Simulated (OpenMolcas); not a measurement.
**Sm³⁺ among point charges: CASSCF levels and susceptibility**

Aim: the splitting of the states of Sm³⁺ in the field of 8 point charges, its lowest levels with spin-orbit coupling and its magnetic susceptibility.

Method: state-averaged CASSCF, spin-orbit coupling by RASSI with atomic mean-field integrals. Code: OpenMolcas 26.06.

**1. The system**

* Species: Sm³⁺ (samarium, Z = 62, 59 electrons)
* Basis: ANO-RCC-VTZP [8s7p5d3f2g1h], 104 functions
* Scalar Hamiltonian: DKH2, point nucleus
* Inactive shells: 1s 2s 2p 3s 3p 3d 4s 4p 4d 5s 5p
* Active space: 5 electrons in 7 orbitals (4f)
* Some configurations of this space: 4f5
* Orbitals: optimised for the highest spin of each parity, averaged over all roots

Outer shells as boxes (Hund's rule):

4f5
```
4f [↑ ][↑ ][↑ ][↑ ][↑ ][  ][  ]
```

The ion sits among 8 point charges of -1 e arranged as a square antiprism (D4d), 2.32 Å from the ion, with a polar angle of 68.8° against the regular 57.3°.

Each step is its own input file, run in one work folder so that later steps find the files of earlier ones. Labels, J, g values, rates, χT and fits are worked out afterwards by a script from the matrices that RASSI stores.

**2. Basis and integrals**

File a.inp:

```
&GATEWAY
Coord
1

Sm 0.0 0.0 0.0
Basis=ANO-RCC-VTZP
Group=NoSym
NoMove
AngMom=0.0 0.0 0.0
AMFI
XField
8 Angstrom 0
1.997802 0.827517 0.840479 -1.000000
-0.827517 1.997802 0.840479 -1.000000
-1.997802 -0.827517 0.840479 -1.000000
0.827517 -1.997802 0.840479 -1.000000
1.997802 -0.827517 -0.840479 -1.000000
0.827517 1.997802 -0.840479 -1.000000
-1.997802 0.827517 -0.840479 -1.000000
-0.827517 -1.997802 -0.840479 -1.000000
&SEWARD
```

The run is started by

```console
> OMP_NUM_THREADS=1 MOLCAS_MEM=2252 MOLCAS_PROJECT=a pymolcas a.inp > a.log
```

The program printed:

```text
Basis set label: SM.ANO-RCC...8S7P5D3F2G1H.

      Electronic valence basis set:
      ------------------
      Associated Effective Charge  62.000000 au
      Associated Actual Charge     62.000000 au
      Nuclear Model: Point charge

      Shell  nPrim  nBasis  Cartesian Spherical Contaminant
         s      25       8        X
         p      22       7        X
         d      15       5                 X
         f      11       3                 X
         g       4       2                 X
         h       2       1                 X
                  Relativistic Douglas-Kroll-Hess integrals:
                    - DKH order of Hamiltonian: 2
                    - DKH order of Properties : 0
                  Atomic mean-field integrals
```

**3. Reference wave functions, sextets, 21 roots**

File a.inp:

```
&RASSCF
FileOrb=start.orb
Symmetry=1
Spin=6
nActEl=5 0 0
Inactive=27
Ras2=7
CIRoot=21 21 1
SDav=21
CIMx=300
Iter=120 100
PrWF=0.3
OrbListing=Nothing
MaxOrb=0
>>> COPY $Project.JobIph JOB001
```

start.orb holds the contracted functions of the basis, ordered by shell, or the orbitals of the step before.

The program printed:

```text
Wave function specifications:
      -----------------------------

      Number of closed shell electrons          54
      Number of electrons in active shells       5
      Max number of holes in RAS1 space          0
      Max nr of electrons in RAS3 space          0
      Number of inactive orbitals               27
      Number of active orbitals                  7
      Number of secondary orbitals              70
      Spin quantum number                      2.5
      State symmetry                             1
Orbital specifications:
      -----------------------

      Symmetry species                           1
                                                 a
      Frozen orbitals                            0
      Inactive orbitals                         27
      Active orbitals                            7
      RAS1 orbitals                              0
      RAS2 orbitals                              7
      RAS3 orbitals                              0
      Secondary orbitals                        70
      Deleted orbitals                           0
      Number of basis functions                104
      Number of CSFs                            21
      Number of root(s) required                21
      Iter CI   SX   CI       RASSCF       Energy    max ROT     max BLB   max BLB  Level Ln srch  Step   QN
          iter iter root      energy       change     param      element    value   shift minimum  type update
 Nr of preliminary CI iterations:   1
      Total energies have been shifted. Add               -10000.00 au
        1   1   14    0  -422.42923691    0.00E+00  -8.95E-02   25  41 1 -2.71E-01*  0.16   0.00    SX    NO
        2   1   15    0  -422.51987959   -9.06E-02* -5.23E-02   23  56 1  1.31E-01*  0.56   0.00    SX    NO
        3   1   14    0  -422.54574498   -2.59E-02* -2.67E-02   18  43 1  7.27E-02*  0.34   0.00    SX    NO
        4   1   14    0  -422.55176998   -6.03E-03* -1.84E-02   23  56 1  4.24E-02*  0.47   0.00    SX    NO
        5   1   14    0  -422.55432117   -2.55E-03*  6.55E-03   21  54 1 -2.60E-02*  0.39   0.63    QN   YES
        6   1   10    0  -422.55568925   -1.37E-03*  2.72E-04   26  39 1  9.48E-04*  0.42   1.02    QN   YES
        7   1    9    0  -422.55569069   -1.45E-06* -1.03E-04   25  38 1  2.85E-04*  0.42   1.20    QN   YES
        8   1    8    0  -422.55569081   -1.22E-07* -5.33E-05   18  43 1 -4.40E-05   0.42   1.09    QN   YES
        9   1    7    0  -422.55569082   -5.62E-09  -1.70E-05   27  40 1 -9.08E-06   0.42   0.94    QN   YES
      Convergence after  9 iterations
       10   1    7    0  -422.55569082   -3.77E-10  -1.70E-05   27  40 1 -2.28E-06   0.42   0.94    QN   YES
      Natural orbitals and occupation numbers for root  1
      sym 1:   0.500000   1.000000   1.000000   0.500000   1.000000   0.500000   0.500000
      Natural orbitals and occupation numbers for root  2
      sym 1:   0.500000   1.000000   1.000000   0.500000   1.000000   0.500000   0.500000
      Natural orbitals and occupation numbers for root  3
      sym 1:   0.500000   1.000000   0.500000   1.000000   0.500000   1.000000   0.500000
::    RASSCF root number  1 Total energy: -10422.59254421
::    RASSCF root number  2 Total energy: -10422.59254421
::    RASSCF root number  3 Total energy: -10422.58867276
::    RASSCF root number  4 Total energy: -10422.58867154
::    RASSCF root number  5 Total energy: -10422.58611266
::    RASSCF root number  6 Total energy: -10422.58611266
::    RASSCF root number  7 Total energy: -10422.58430030
::    RASSCF root number  8 Total energy: -10422.58430030
::    RASSCF root number  9 Total energy: -10422.58325409
::    RASSCF root number 10 Total energy: -10422.58325409
::    RASSCF root number 11 Total energy: -10422.58292541
::    RASSCF root number 12 Total energy: -10422.55725996
::    RASSCF root number 13 Total energy: -10422.55682244
::    RASSCF root number 14 Total energy: -10422.55682244
::    RASSCF root number 15 Total energy: -10422.55532565
::    RASSCF root number 16 Total energy: -10422.55532565
::    RASSCF root number 17 Total energy: -10422.55312729
::    RASSCF root number 18 Total energy: -10422.55312729
::    RASSCF root number 19 Total energy: -10422.44969110
::    RASSCF root number 20 Total energy: -10422.43965657
::    RASSCF root number 21 Total energy: -10422.43965657
```

**4. CASSCF: quartets, 162 roots**

File a.inp:

```
&RASSCF
FileOrb=start.orb
Symmetry=1
Spin=4
nActEl=5 0 0
Inactive=27
Ras2=7
CIRoot=162 162 1
SDav=224
CIMx=300
Iter=120 100
PrWF=0.3
OrbListing=Nothing
MaxOrb=0
CIOnly
>>> COPY $Project.JobIph JOB002
```

The program printed:

```text
Wave function specifications:
      -----------------------------

      Number of closed shell electrons          54
      Number of electrons in active shells       5
      Max number of holes in RAS1 space          0
      Max nr of electrons in RAS3 space          0
      Number of inactive orbitals               27
      Number of active orbitals                  7
      Number of secondary orbitals              70
      Spin quantum number                      1.5
      State symmetry                             1
Orbital specifications:
      -----------------------

      Symmetry species                           1
                                                 a
      Frozen orbitals                            0
      Inactive orbitals                         27
      Active orbitals                            7
      RAS1 orbitals                              0
      RAS2 orbitals                              7
      RAS3 orbitals                              0
      Secondary orbitals                        70
      Deleted orbitals                           0
      Number of basis functions                104
      Number of CSFs                           224
      Number of root(s) required               162
      Iter CI   SX   CI       RASSCF       Energy    max ROT     max BLB   max BLB  Level Ln srch  Step   QN
          iter iter root      energy       change     param      element    value   shift minimum  type update
 Nr of preliminary CI iterations:   1
        1   1    0    0-10422.43134492    0.00E+00   0.00E+00   32  66 1 -1.07E-02*  0.00   0.00    SX    NO
      Natural orbitals and occupation numbers for root  1
      sym 1:   0.608037   0.565096   0.808524   1.036688   0.808524   0.565095   0.608037
      Natural orbitals and occupation numbers for root  2
      sym 1:   0.608037   0.565095   0.808524   1.036688   0.808524   0.565096   0.608037
      Natural orbitals and occupation numbers for root  3
      sym 1:   0.565683   0.780180   0.802343   0.703643   0.802288   0.780180   0.565683
::    RASSCF root number  1 Total energy: -10422.48782034
::    RASSCF root number  2 Total energy: -10422.48782034
::    RASSCF root number  3 Total energy: -10422.48635951
::    RASSCF root number  4 Total energy: -10422.48635951
::    RASSCF root number  5 Total energy: -10422.48541474
::    RASSCF root number  6 Total energy: -10422.48534991
::    RASSCF root number  7 Total energy: -10422.48534991
::    RASSCF root number  8 Total energy: -10422.48526899
::    RASSCF root number  9 Total energy: -10422.48526899
::    RASSCF root number 10 Total energy: -10422.48516900
::    RASSCF root number 11 Total energy: -10422.48516900
::    RASSCF root number 12 Total energy: -10422.48515841
::    RASSCF root number 13 Total energy: -10422.48515810
::    RASSCF root number 14 Total energy: -10422.48482518
::    RASSCF root number 15 Total energy: -10422.48482518
::    RASSCF root number 16 Total energy: -10422.48444988
::    RASSCF root number 17 Total energy: -10422.48444988
::    RASSCF root number 18 Total energy: -10422.48429690
::    RASSCF root number 19 Total energy: -10422.48429688
::    RASSCF root number 20 Total energy: -10422.48388899
::    RASSCF root number 21 Total energy: -10422.48388899
::    RASSCF root number 22 Total energy: -10422.48377427
::    RASSCF root number 23 Total energy: -10422.48377427
::    RASSCF root number 24 Total energy: -10422.48361887
::    RASSCF root number 25 Total energy: -10422.48361887
::    RASSCF root number 26 Total energy: -10422.48319572
::    RASSCF root number 27 Total energy: -10422.48315816
::    RASSCF root number 28 Total energy: -10422.48315816
::    RASSCF root number 29 Total energy: -10422.48301200
::    RASSCF root number 30 Total energy: -10422.48301200
```

CIOnly: the orbitals of an earlier block are kept, and only the CI is solved.

**5. CASSCF: doublets, 162 roots**

File a.inp:

```
&RASSCF
FileOrb=start.orb
Symmetry=1
Spin=2
nActEl=5 0 0
Inactive=27
Ras2=7
CIRoot=162 162 1
SDav=490
CIMx=300
Iter=120 100
PrWF=0.3
OrbListing=Nothing
MaxOrb=0
CIOnly
>>> COPY $Project.JobIph JOB003
```

The run is started by

```console
> OMP_NUM_THREADS=1 MOLCAS_MEM=2252 MOLCAS_PROJECT=a pymolcas a.inp > a.log
```

The program printed:

```text
Wave function specifications:
      -----------------------------

      Number of closed shell electrons          54
      Number of electrons in active shells       5
      Max number of holes in RAS1 space          0
      Max nr of electrons in RAS3 space          0
      Number of inactive orbitals               27
      Number of active orbitals                  7
      Number of secondary orbitals              70
      Spin quantum number                      0.5
      State symmetry                             1
Orbital specifications:
      -----------------------

      Symmetry species                           1
                                                 a
      Frozen orbitals                            0
      Inactive orbitals                         27
      Active orbitals                            7
      RAS1 orbitals                              0
      RAS2 orbitals                              7
      RAS3 orbitals                              0
      Secondary orbitals                        70
      Deleted orbitals                           0
      Number of basis functions                104
      Number of CSFs                           490
      Number of root(s) required               162
      Iter CI   SX   CI       RASSCF       Energy    max ROT     max BLB   max BLB  Level Ln srch  Step   QN
          iter iter root      energy       change     param      element    value   shift minimum  type update
 Nr of preliminary CI iterations:   1
        1   1    0    0-10422.40022884    0.00E+00   0.00E+00   32  66 1 -1.39E-02*  0.00   0.00    SX    NO
      Natural orbitals and occupation numbers for root  1
      sym 1:   0.614746   0.760953   0.944730   0.360213   0.944730   0.759882   0.614746
      Natural orbitals and occupation numbers for root  2
      sym 1:   0.614746   0.759883   0.944730   0.360213   0.944730   0.760952   0.614746
      Natural orbitals and occupation numbers for root  3
      sym 1:   0.603504   0.852546   0.747054   0.592835   0.748010   0.852543   0.603509
::    RASSCF root number  1 Total energy: -10422.43370427
::    RASSCF root number  2 Total energy: -10422.43370427
::    RASSCF root number  3 Total energy: -10422.43360495
::    RASSCF root number  4 Total energy: -10422.43360495
::    RASSCF root number  5 Total energy: -10422.43356566
::    RASSCF root number  6 Total energy: -10422.43356566
::    RASSCF root number  7 Total energy: -10422.43351082
::    RASSCF root number  8 Total energy: -10422.43349090
::    RASSCF root number  9 Total energy: -10422.43349090
::    RASSCF root number 10 Total energy: -10422.43348074
::    RASSCF root number 11 Total energy: -10422.43347961
::    RASSCF root number 12 Total energy: -10422.43344867
::    RASSCF root number 13 Total energy: -10422.43344866
::    RASSCF root number 14 Total energy: -10422.43342926
::    RASSCF root number 15 Total energy: -10422.43342926
::    RASSCF root number 16 Total energy: -10422.43304029
::    RASSCF root number 17 Total energy: -10422.43304029
::    RASSCF root number 18 Total energy: -10422.42765471
::    RASSCF root number 19 Total energy: -10422.42765471
::    RASSCF root number 20 Total energy: -10422.42686071
::    RASSCF root number 21 Total energy: -10422.42686071
::    RASSCF root number 22 Total energy: -10422.42629509
::    RASSCF root number 23 Total energy: -10422.42629509
::    RASSCF root number 24 Total energy: -10422.42595178
::    RASSCF root number 25 Total energy: -10422.42595067
::    RASSCF root number 26 Total energy: -10422.42576319
::    RASSCF root number 27 Total energy: -10422.42576319
::    RASSCF root number 28 Total energy: -10422.42567033
::    RASSCF root number 29 Total energy: -10422.42567033
::    RASSCF root number 30 Total energy: -10422.42563360
```

CIOnly: the orbitals of an earlier block are kept, and only the CI is solved.

(Continued in part 2 of 2.)

The OpenMolcas run behind this needed 81 s of wall time on one thread (processor not recorded).
